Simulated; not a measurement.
# Si2W3: sliding across a plane, part 2 of 2

The task, for Si2W3: slide the crystal rigidly across a (1 0 0) plane.

DFT PBE, scalar-relativistic, plane waves, PAW.

## Step 6: Variant: occupations.width 0.3

The input, input.yaml:

```yaml
crystal:
  lattice:
    - [0.0, -6.6300343037, 0.0]
    - [0.0, 0.0, -3.3123213854]
    - [13.2600686075, 0.0, -1.3249285542]
  atoms:
    - { symbol: Si, position: [0.3657670118, 0.7231534024, 0.6921164941] }
    - { symbol: Si, position: [0.3657670118, 0.9231534024, 0.1921164941] }
    - { symbol: Si, position: [0.6342329882, -0.0231534024, 0.0578835059] }
    - { symbol: Si, position: [0.6342329882, -0.2231534024, 0.5578835059] }
    - { symbol: Si, position: [0.1342329882, -0.3768465976, 0.9421164941] }
    - { symbol: Si, position: [0.1342329882, -0.1768465976, 0.4421164941] }
    - { symbol: Si, position: [0.8657670118, -0.3231534024, 0.8078835059] }
    - { symbol: Si, position: [0.8657670118, -0.1231534024, 0.3078835059] }
    - { symbol: W, position: [0.5, 0.65, 0.875] }
    - { symbol: W, position: [0.5, 0.85, 0.375] }
    - { symbol: W, position: [0.0, -0.05, 0.125] }
    - { symbol: W, position: [0.0, -0.25, 0.625] }
    - { symbol: W, position: [0.8404880297, 0.118097606, 0.9547559851] }
    - { symbol: W, position: [0.8404880297, 0.318097606, 0.4547559851] }
    - { symbol: W, position: [0.1595119703, 0.181902394, 0.7952440149] }
    - { symbol: W, position: [0.1595119703, 0.381902394, 0.2952440149] }
    - { symbol: W, position: [0.6595119703, 0.218097606, 0.7047559851] }
    - { symbol: W, position: [0.6595119703, 0.418097606, 0.2047559851] }
    - { symbol: W, position: [0.3404880297, 0.481902394, 0.0452440149] }
    - { symbol: W, position: [0.3404880297, 0.281902394, 0.5452440149] }
basis:
  ecutwfc: 420
kpoints:
  mp_grid: { grid: [6, 12, 3] }
hamiltonian:
  xc: pbe
scf:
  occupations: { method: gaussian, width: 0.3 }
output:
  forces: true
  eigenvalues: true
  stress: true
```

Command:

```
$ dft run input.yaml --threads 2 --pin off --max-ram 5120MiB --backend cpu --events-out ev --progress --plain --runs-dir out
```

What it wrote:

```text
Warning: RAYON_NUM_THREADS=2 ignored (pool sized by the plan → 2); use --threads N
Engine: dft, x86_64-unknown-linux-gnu
Pseudopotentials: kind: paw
Pseudopotential: Si, paw, valence charge 4, recommended cutoff 420 eV (normal), Si.paw
Pseudopotential: W, paw, valence charge 14, recommended cutoff 420 eV (normal), W.paw
Functional definition: PBE
  parameter kappa = 0.804
  parameter beta = 0.06672455060314922
  exchange = pbe_x(kappa = kappa, mu = beta*pi^2/3)
  correlation = pbe_c(beta = beta)
Crystal: 20 atoms, lattice volume = 291.202 Å³
Basis set: ecut = 420 eV, 5709 PW (Γ), exchange–correlation on 90×48×180 points (8 copies of the dense FFT grid, shifted against one another)
Bands: 120, of which v1, the nominal top of the filled ones, is band 100 counted from 1 (99 counted from 0)
Symmetry: 2 space group operations
Space group: P21 (ITA 4), of the structure as read, at distance tolerance 6.6e-5 Å
k-points: 76 of 216 (time reversal used)
Non-local potential: Si, projectors of the file, l = 0: 2, l = 1: 2, l = 2: 2
Non-local potential: W, projectors of the file, l = 0: 3, l = 1: 2, l = 2: 2, l = 3: 1
PAW form: soft (Blöchl's): semilocal exchange-correlation on the pseudo side does not see the compensation charge
PAW one-centre angular grid: Si, 110 points (default); XC on 64 Gauss nodes
PAW one-centre angular grid: W, 590 points (default); XC on 64 Gauss nodes
Initial density: superposition of atomic densities (neutral atoms: chi_scale 0, normalization atom), corrected by the library's trained network
Initial wavefunctions: pseudopotential atomic-orbital guess
Functional: x = pbe(κ = 0.804, μ = 0.2195149727645171), c = pbe(β = 0.06672455060314922)
SCF iter   1: F=—  HF=-129696.703660 eV  |F-HF|=—  |Δ(HF+E_count)|=         —  Δρ=8.16e-3  dr2=3.51e-1  ethr=1.77e-3  ⟨swp⟩=5.4  Hψ=35405  notcnv=0
preconditioner: auto → Kerker (q_TF=auto, 2.563 Å⁻¹)  [metal: Δε(μ)=0.004 eV  Ē_g=5.745 eV  σ=0.300 eV  W_gap=0.01  n_scr=86 (ndim 8)  ℏωp=22.2 eV  f_vac=0.000  D(μ)=11.58/eV (n_scr^D=94)]
SCF iter   2: F=—  HF=-129696.669147 eV  |F-HF|=—  |Δ(HF+E_count)|=   3.45e-2  Δρ=4.51e-3  dr2=1.18e-1  ethr=1.76e-4  ⟨swp⟩=1.0  Hψ=10488  notcnv=0
SCF iter   3: F=—  HF=-129696.656439 eV  |F-HF|=—  |Δ(HF+E_count)|=   1.27e-2  Δρ=5.94e-4  dr2=1.52e-3  ethr=5.91e-5  ⟨swp⟩=2.0  Hψ=10155  notcnv=0
SCF iter   4: F=—  HF=-129696.656339 eV  |F-HF|=—  |Δ(HF+E_count)|=   1.00e-4  Δρ=1.63e-4  dr2=2.36e-4  ethr=7.59e-7  ⟨swp⟩=2.0  Hψ=12693  notcnv=0
SCF iter   5: F=—  HF=-129696.656318 eV  |F-HF|=—  |Δ(HF+E_count)|=   2.04e-5  Δρ=4.04e-5  dr2=1.18e-5  ethr=1.18e-7  ⟨swp⟩=2.3  Hψ=12022  notcnv=0
SCF iter   6: F=—  HF=-129696.656324 eV  |F-HF|=—  |Δ(HF+E_count)|=   5.72e-6  Δρ=8.47e-6  dr2=4.49e-7  ethr=5.92e-9  ⟨swp⟩=2.6  Hψ=12879  notcnv=0
SCF iter   7: F=-129696.656324 eV  HF=-129696.656324 eV  |F-HF|=4.47e-9  |Δ(HF+E_count)|=   4.41e-8  Δρ=1.47e-6  dr2=8.57e-9  ethr=5.00e-11  ⟨swp⟩=9.9  Hψ=34717  notcnv=0
SCF 1 converged in 7 iterations: F = -129696.656324 eV  dr2 = 8.57e-9
SCF converged after 7 iterations
Free energy (F): -129696.656324 eV
Harris-Foulkes:  -129696.656324 eV  (|F-HF|=4.47e-9)
Internal energy: -129696.124876 eV  (E = F + TS)
E sigma→0 (E₀):  -129696.390600 eV
Entropy (-TS):   -0.531448 eV (-26.572 meV/atom)
Fermi energy:    19.116759 eV
--- Per-component energies (eV) ---
  E_band       = -1174.376578
  E_kinetic    = 5795.024215
  E_local      = -9384.386205  (includes V_loc(G=0)·N_el)
  E_nonlocal   = 228.227931
  E_hartree    = 3493.758623
  E_xc         = -3668.139751
  E_vxc        = -3270.807098  (∫ρ·V_xc dr)
  E_paw        = -106860.205092  (= ΣΔE_a)
  E_vpaw       = -1529.952600  (= ΣTr[D̂ρ^β])
  E_aug_tail   = -0.000699  (compensation charges beyond the density's cutoff)
  E_ewald      = -19300.403899
  E_smearing   = -0.531448  (= −TS)
  E_closure    = 0.000000  (closes the sum)
  Σ components = -129696.656324   (vs F -129696.656324, Δ=0.00e0)
--- Forces (eV/Å), atoms counted from 1 ---
  atom   1  Si    -0.13515276     0.07814023     0.00753869
  atom   2  Si    -0.18477413    -0.19113119     0.10015303
  atom   3  Si     7.57285701     8.64732378     2.86119377
  atom   4  Si    -0.01481529    -0.06593007     0.00843658
  atom   5  Si    -7.57285701     8.64732378    -2.86119377
  atom   6  Si     0.01481529    -0.06593007    -0.00843658
  atom   7  Si     0.18477413    -0.19113119    -0.10015303
  atom   8  Si     0.13515276     0.07814023    -0.00753869
  atom   9  W     -0.49123854    -0.17085302    -0.91226222
  atom  10  W      0.09511393    -0.04711498     0.03804796
  atom  11  W      0.49123854    -0.17085302     0.91226222
  atom  12  W     -0.09511393    -0.04711498    -0.03804796
  atom  13  W    -10.99650351    -7.96921434    -2.71444304
  atom  14  W      0.10261442     0.08314373     0.02883464
  atom  15  W     -1.36259887    -0.23167419     0.13618778
  atom  16  W     -0.02669777    -0.13269284     0.11816651
  atom  17  W      0.02669777    -0.13269284    -0.11816651
  atom  18  W      1.36259887    -0.23167419    -0.13618778
  atom  19  W     10.99650351    -7.96921434     2.71444304
  atom  20  W     -0.10261442     0.08314373    -0.02883464
  max |Σ_I F_I| component: 5.74e-6 eV/Å
--- Stress (GPa, compression-positive) ---
       20.220634       0.000000       6.153005
        0.000000      15.604429       0.000000
        6.153005       0.000000       0.929916
  P = ⅓ Tr σ = 12.2517 GPa (122.517 kbar)
--- Band table (eV; the first three rows and the last of 76) ---
  k-point 0: bands = ["-55.1861", "-55.1822", "-55.1702", "-55.1695", "-55.0217", "-55.0217", "-54.9212", "-54.9199", "-54.8935", "-54.8912", "-54.2391", "-54.2377", "-19.6586", "-19.6353", "-19.6050", "-19.6008", "-19.5278", "-19.5078", "-19.4882", "-19.4847", "-19.4473", "-19.4361", "-19.4186", "-19.4160", "-19.4096", "-19.4055", "-19.3954", "-19.3520", "-19.3358", "-19.3339", "-19.3283", "-19.3191", "-19.2300", "-19.1846", "-19.1228", "-19.1009", "-19.0962", "-19.0946", "-19.0802", "-19.0659", "-19.0376", "-19.0343", "-18.8941", "-18.8885", "-18.5734", "-18.5593", "-18.3618", "-18.3447", "6.2074", "7.1012", "7.2839", "8.5965", "9.8136", "9.8746", "10.1601", "10.3824", "11.4339", "11.4516", "12.0097", "12.8678", "13.2954", "13.4187", "13.4412", "13.9419", "14.0485", "14.1324", "14.3576", "14.4945", "14.5463", "14.8287", "15.2080", "15.2327", "15.4021", "15.4049", "15.5445", "15.6345", "15.7543", "15.8707", "16.1860", "16.1868", "16.1914", "16.4977", "16.7203", "16.9227", "17.1307", "17.1562", "17.1880", "17.2903", "17.6131", "17.7361", "17.7715", "17.9138", "18.0033", "18.1657", "18.2138", "18.3117", "18.4016", "18.4729", "18.4969", "18.6294", "18.7814", "18.7992", "18.8818", "19.1178", "19.6190", "19.6637", "19.9501", "20.0117", "20.1204", "20.1387", "20.1826", "20.2457", "20.2565", "20.3945", "20.4114", "20.5796", "20.6442", "20.7546", "20.7976", "20.9459"]
  k-point 1: bands = ["-55.1861", "-55.1822", "-55.1702", "-55.1695", "-55.0218", "-55.0216", "-54.9212", "-54.9199", "-54.8935", "-54.8912", "-54.2391", "-54.2377", "-19.6652", "-19.6354", "-19.5948", "-19.5920", "-19.5425", "-19.5167", "-19.4848", "-19.4723", "-19.4477", "-19.4436", "-19.4184", "-19.4101", "-19.4094", "-19.4051", "-19.3891", "-19.3628", "-19.3346", "-19.3336", "-19.3310", "-19.3245", "-19.2210", "-19.1804", "-19.1208", "-19.1054", "-19.1023", "-19.0961", "-19.0760", "-19.0681", "-19.0367", "-19.0327", "-18.8941", "-18.8885", "-18.5734", "-18.5593", "-18.3618", "-18.3447", "6.2959", "6.7147", "7.7923", "8.3454", "9.8278", "9.9198", "10.1386", "10.3053", "11.3898", "11.7218", "12.0612", "12.6618", "12.9581", "13.5089", "13.7188", "13.8390", "13.9913", "14.0722", "14.4489", "14.5095", "14.7939", "14.9536", "15.0299", "15.2138", "15.3575", "15.4437", "15.5734", "15.6657", "15.6766", "15.9140", "15.9897", "16.1773", "16.2612", "16.6056", "16.8201", "16.8816", "17.0561", "17.1535", "17.3361", "17.4064", "17.4158", "17.5117", "17.6696", "17.7583", "17.9992", "18.1113", "18.2570", "18.3293", "18.3536", "18.4507", "18.5924", "18.6295", "18.7753", "19.0118", "19.0493", "19.4072", "19.5383", "19.6477", "19.8343", "20.0136", "20.0444", "20.1289", "20.1430", "20.2834", "20.3412", "20.4333", "20.4920", "20.5846", "20.6598", "20.7113", "20.8451", "20.8796"]
  k-point 2: bands = ["-55.1856", "-55.1818", "-55.1698", "-55.1692", "-55.0213", "-55.0212", "-54.9210", "-54.9198", "-54.8932", "-54.8910", "-54.2387", "-54.2374", "-19.6566", "-19.6335", "-19.5991", "-19.5943", "-19.5314", "-19.5158", "-19.4920", "-19.4818", "-19.4625", "-19.4418", "-19.4300", "-19.4228", "-19.4068", "-19.4039", "-19.3949", "-19.3538", "-19.3503", "-19.3435", "-19.3309", "-19.3179", "-19.2258", "-19.1773", "-19.1264", "-19.1184", "-19.1009", "-19.0864", "-19.0844", "-19.0745", "-19.0380", "-19.0350", "-18.8950", "-18.8874", "-18.5823", "-18.5682", "-18.3617", "-18.3445", "6.3235", "7.1839", "7.3943", "8.6229", "9.8833", "9.9330", "10.2016", "10.4142", "11.5155", "11.5696", "12.0886", "12.8777", "13.2812", "13.5123", "13.5460", "13.9708", "14.1006", "14.1784", "14.3534", "14.4824", "14.5393", "14.7863", "15.0043", "15.1793", "15.2751", "15.3683", "15.5421", "15.5753", "15.6735", "15.7635", "15.9117", "16.0828", "16.2329", "16.3025", "16.5909", "16.6973", "16.8210", "16.9915", "17.0913", "17.3440", "17.5270", "17.6091", "17.7187", "17.9683", "18.0244", "18.2559", "18.3204", "18.4200", "18.4425", "18.5332", "18.6442", "18.7212", "18.8017", "18.8761", "19.0547", "19.1085", "19.4544", "19.6072", "19.8577", "19.8903", "20.0597", "20.1221", "20.1865", "20.2375", "20.3234", "20.3719", "20.5389", "20.6921", "20.7522", "20.8192", "20.9520", "21.1245"]
  k-point 75: bands = ["-55.1783", "-55.1783", "-55.1646", "-55.1646", "-55.0153", "-55.0153", "-54.9181", "-54.9181", "-54.8889", "-54.8889", "-54.2337", "-54.2337", "-19.6745", "-19.6745", "-19.6188", "-19.6188", "-19.6059", "-19.6059", "-19.5460", "-19.5460", "-19.5369", "-19.5369", "-19.4643", "-19.4643", "-19.4163", "-19.4163", "-19.3951", "-19.3951", "-19.3496", "-19.3496", "-19.3159", "-19.3159", "-19.2182", "-19.2182", "-19.1596", "-19.1596", "-19.1437", "-19.1437", "-19.1098", "-19.1098", "-19.0955", "-19.0955", "-18.8881", "-18.8881", "-18.6951", "-18.6951", "-18.3518", "-18.3518", "8.9916", "8.9916", "9.2809", "9.2809", "10.2581", "10.2581", "10.5681", "10.5681", "11.7714", "11.7714", "12.2848", "12.2848", "13.5632", "13.5632", "13.7326", "13.7326", "13.9827", "13.9827", "14.1055", "14.1055", "14.3084", "14.3084", "14.5202", "14.5202", "14.7753", "14.7753", "15.1742", "15.1742", "15.2770", "15.2770", "15.3909", "15.3909", "15.7730", "15.7730", "15.9511", "15.9511", "16.0296", "16.0296", "16.5414", "16.5414", "16.7121", "16.7121", "17.5348", "17.5348", "18.1317", "18.1317", "18.8212", "18.8212", "19.3778", "19.3778", "19.5427", "19.5427", "20.0729", "20.0729", "20.3184", "20.3184", "20.7125", "20.7125", "20.7800", "20.7800", "20.9306", "20.9306", "21.0847", "21.0847", "21.1925", "21.1925", "21.3288", "21.3288", "21.4932", "21.4932", "21.7675", "21.7675"]
```

Wall time 1.9 min (2 threads of Intel Xeon at 2.70GHz, shared host); peak memory 1.9 GiB.

| run | ending | energy change | pressure (GPa) | gap (eV) | force (eV/Å) | cycles | time |
| --- | --- | --- | --- | --- | --- | --- | --- |
| step 5 | converged | 0 | 12.1 | 0.00 | 13.87 | 7 | 2.1 min |
| variant | converged | 0.0 meV/atom (σ→0) | 12.3 | 0.00 | 13.85 | 7 | 1.9 min |

Changing the smearing leaves the energy as it was (0.0 meV/atom).

## Step 7: f = 0.100

The input, input.yaml:

```yaml
crystal:
  lattice:
    - [0.0, -6.6300343037, 0.0]
    - [0.0, 0.0, -3.3123213854]
    - [13.2600686075, 0.0, -0.3312321385]
  atoms:
    - { symbol: Si, position: [0.3657670118, 0.9307883506, 0.6921164941] }
    - { symbol: Si, position: [0.3657670118, 0.9807883506, 0.1921164941] }
    - { symbol: Si, position: [0.6342329882, -0.0057883506, 0.0578835059] }
    - { symbol: Si, position: [0.6342329882, -0.0557883506, 0.5578835059] }
    - { symbol: Si, position: [0.1342329882, -0.0942116494, 0.9421164941] }
    - { symbol: Si, position: [0.1342329882, -0.0442116494, 0.4421164941] }
    - { symbol: Si, position: [0.8657670118, -0.0807883506, 0.8078835059] }
    - { symbol: Si, position: [0.8657670118, -0.0307883506, 0.3078835059] }
    - { symbol: W, position: [0.5, 0.9125, 0.875] }
    - { symbol: W, position: [0.5, 0.9625, 0.375] }
    - { symbol: W, position: [0.0, -0.0125, 0.125] }
    - { symbol: W, position: [0.0, -0.0625, 0.625] }
    - { symbol: W, position: [0.8404880297, 0.4045244015, 0.9547559851] }
    - { symbol: W, position: [0.8404880297, 0.4545244015, 0.4547559851] }
    - { symbol: W, position: [0.1595119703, 0.4204755985, 0.7952440149] }
    - { symbol: W, position: [0.1595119703, 0.4704755985, 0.2952440149] }
    - { symbol: W, position: [0.6595119703, 0.4295244015, 0.7047559851] }
    - { symbol: W, position: [0.6595119703, 0.4795244015, 0.2047559851] }
    - { symbol: W, position: [0.3404880297, 0.4954755985, 0.0452440149] }
    - { symbol: W, position: [0.3404880297, 0.4454755985, 0.5452440149] }
basis:
  ecutwfc: 420
kpoints:
  mp_grid: { grid: [6, 12, 3] }
hamiltonian:
  xc: pbe
scf:
  occupations: { method: gaussian, width: 0.15 }
output:
  forces: true
  stress: true
  eigenvalues: true
```

Command:

```
$ dft run input.yaml --threads 2 --pin off --max-ram 5120MiB --backend cpu --events-out ev --progress --plain --runs-dir out
```

What it wrote, cut to the lines that bear on the results:

```text
Warning: RAYON_NUM_THREADS=2 ignored (pool sized by the plan → 2); use --threads N
[...]
Pseudopotentials: kind: paw
Pseudopotential: Si, paw, valence charge 4, recommended cutoff 420 eV (normal), Si.paw
Pseudopotential: W, paw, valence charge 14, recommended cutoff 420 eV (normal), W.paw
Functional definition: PBE
[...]
Crystal: 20 atoms, lattice volume = 291.202 Å³
Basis set: ecut = 420 eV, 5701 PW (Γ), exchange–correlation on 90×48×180 points (8 copies of the dense FFT grid, shifted against one another)
Bands: 120, of which v1, the nominal top of the filled ones, is band 100 counted from 1 (99 counted from 0)
Symmetry: 2 space group operations
Space group: P21 (ITA 4), of the structure as read, at distance tolerance 6.6e-5 Å
k-points: 76 of 216 (time reversal used)
[...]
SCF converged after 7 iterations
Free energy (F): -129703.533206 eV
[...]
E sigma→0 (E₀):  -129703.469927 eV
Entropy (-TS):   -0.126557 eV (-6.328 meV/atom)
Fermi energy:    19.256020 eV
[...]
--- Forces (eV/Å), atoms counted from 1 ---
  atom   1  Si    -0.01350558     0.00474574    -0.00365113
  atom   2  Si     0.02855586     0.01090660     0.09026452
  atom   3  Si     0.60952485     0.66789885     1.66090677
  atom   4  Si    -0.00445380    -0.02365637     0.01124930
  atom   5  Si    -0.60952485     0.66789885    -1.66090677
  atom   6  Si     0.00445380    -0.02365637    -0.01124930
  atom   7  Si    -0.02855586     0.01090660    -0.09026452
  atom   8  Si     0.01350558     0.00474574     0.00365113
[...]
--- Stress (GPa, compression-positive) ---
        1.741400       0.000000       3.667420
        0.000000       1.118750      -0.000000
        3.667420      -0.000000       0.633005
  P = ⅓ Tr σ = 1.1644 GPa (11.644 kbar)
--- Band table (eV; the first three rows and the last of 76) ---
[...]
```

Wall time 2 min (2 threads of Intel Xeon at 2.70GHz, shared host); peak memory 1.9 GiB.

## Step 8: Point f = 0.300

The input, input.yaml:

```yaml
crystal:
  lattice:
    - [0.0, -6.6300343037, 0.0]
    - [0.0, 0.0, -3.3123213854]
    - [13.2600686075, 0.0, -0.9936964156]
  atoms:
    - { symbol: Si, position: [0.3657670118, 0.7923650518, 0.6921164941] }
    - { symbol: Si, position: [0.3657670118, 0.9423650518, 0.1921164941] }
    - { symbol: Si, position: [0.6342329882, -0.0173650518, 0.0578835059] }
    - { symbol: Si, position: [0.6342329882, -0.1673650518, 0.5578835059] }
    - { symbol: Si, position: [0.1342329882, -0.2826349482, 0.9421164941] }
    - { symbol: Si, position: [0.1342329882, -0.1326349482, 0.4421164941] }
    - { symbol: Si, position: [0.8657670118, -0.2423650518, 0.8078835059] }
    - { symbol: Si, position: [0.8657670118, -0.0923650518, 0.3078835059] }
    - { symbol: W, position: [0.5, 0.7375, 0.875] }
    - { symbol: W, position: [0.5, 0.8875, 0.375] }
    - { symbol: W, position: [0.0, -0.0375, 0.125] }
    - { symbol: W, position: [0.0, -0.1875, 0.625] }
    - { symbol: W, position: [0.8404880297, 0.2135732045, 0.9547559851] }
    - { symbol: W, position: [0.8404880297, 0.3635732045, 0.4547559851] }
    - { symbol: W, position: [0.1595119703, 0.2614267955, 0.7952440149] }
    - { symbol: W, position: [0.1595119703, 0.4114267955, 0.2952440149] }
    - { symbol: W, position: [0.6595119703, 0.2885732045, 0.7047559851] }
    - { symbol: W, position: [0.6595119703, 0.4385732045, 0.2047559851] }
    - { symbol: W, position: [0.3404880297, 0.4864267955, 0.0452440149] }
    - { symbol: W, position: [0.3404880297, 0.3364267955, 0.5452440149] }
basis:
  ecutwfc: 420
kpoints:
  mp_grid: { grid: [6, 12, 3] }
hamiltonian:
  xc: pbe
scf:
  occupations: { method: gaussian, width: 0.15 }
output:
  forces: true
  stress: true
  eigenvalues: true
```

Command:

```
$ dft run input.yaml --threads 2 --pin off --max-ram 5120MiB --backend cpu --events-out ev --progress --plain --runs-dir out
```

What it wrote, cut to the lines that bear on the results:

```text
Warning: RAYON_NUM_THREADS=2 ignored (pool sized by the plan → 2); use --threads N
[...]
Pseudopotentials: kind: paw
Pseudopotential: Si, paw, valence charge 4, recommended cutoff 420 eV (normal), Si.paw
Pseudopotential: W, paw, valence charge 14, recommended cutoff 420 eV (normal), W.paw
Functional definition: PBE
[...]
Crystal: 20 atoms, lattice volume = 291.202 Å³
Basis set: ecut = 420 eV, 5707 PW (Γ), exchange–correlation on 90×48×180 points (8 copies of the dense FFT grid, shifted against one another)
Bands: 120, of which v1, the nominal top of the filled ones, is band 100 counted from 1 (99 counted from 0)
Symmetry: 2 space group operations
Space group: P21 (ITA 4), of the structure as read, at distance tolerance 6.6e-5 Å
k-points: 76 of 216 (time reversal used)
[...]
SCF converged after 7 iterations
Free energy (F): -129699.129511 eV
[...]
E sigma→0 (E₀):  -129699.065421 eV
Entropy (-TS):   -0.128179 eV (-6.409 meV/atom)
Fermi energy:    19.161858 eV
[...]
--- Forces (eV/Å), atoms counted from 1 ---
  atom   1  Si    -0.12080236     0.02643982     0.00527273
  atom   2  Si    -0.03254016    -0.09465331     0.15774693
  atom   3  Si     5.01647644     5.67400178     3.92096726
  atom   4  Si     0.01027531    -0.06808144     0.01522614
  atom   5  Si    -5.01647644     5.67400178    -3.92096726
  atom   6  Si    -0.01027531    -0.06808144    -0.01522614
  atom   7  Si     0.03254016    -0.09465331    -0.15774693
  atom   8  Si     0.12080236     0.02643982    -0.00527273
[...]
--- Stress (GPa, compression-positive) ---
       13.674316       0.000000       8.399310
        0.000000      10.052206      -0.000000
        8.399310      -0.000000       1.780302
  P = ⅓ Tr σ = 8.5023 GPa (85.023 kbar)
--- Band table (eV; the first three rows and the last of 76) ---
[...]
```

Wall time 2 min (2 threads of Intel Xeon at 2.70GHz, shared host); peak memory 1.9 GiB.

## Step 9: The scan collected

All points in order; energies are free energies above the reference cell:

| f | γ (mJ/m²) | shear traction (GPa) |
| --- | --- | --- |
| 0.000 | 0 | 0.0 |
| 0.100 | 429 | 25.9 |
| 0.200 | 1700 | 50.2 |
| 0.300 | 3641 | 63.6 |
| 0.400 | 5591 | 48.0 |

Not run, since symmetry makes them alike: 0.600 repeats 0.400, 0.800 repeats 0.200. Energy, pressure and gap are the same there.

## Step 10: Outcome

The summary covers parts 1 to 2.

```
                                               quantity                    value
                           highest fault energy sampled  5591 mJ/m² at f = 0.400
                         largest shear traction sampled                 63.6 GPa
step 6, run with occupations.width 0.3 (against step 5)             0.0 meV/atom
```

**Reading.** The highest point computed is 5591 mJ/m², at f = 0.400; the true top can lie between points. Nothing is relaxed, so these energies are upper bounds; letting the layers move apart would lower them. The runs treat W without spin-orbit coupling.
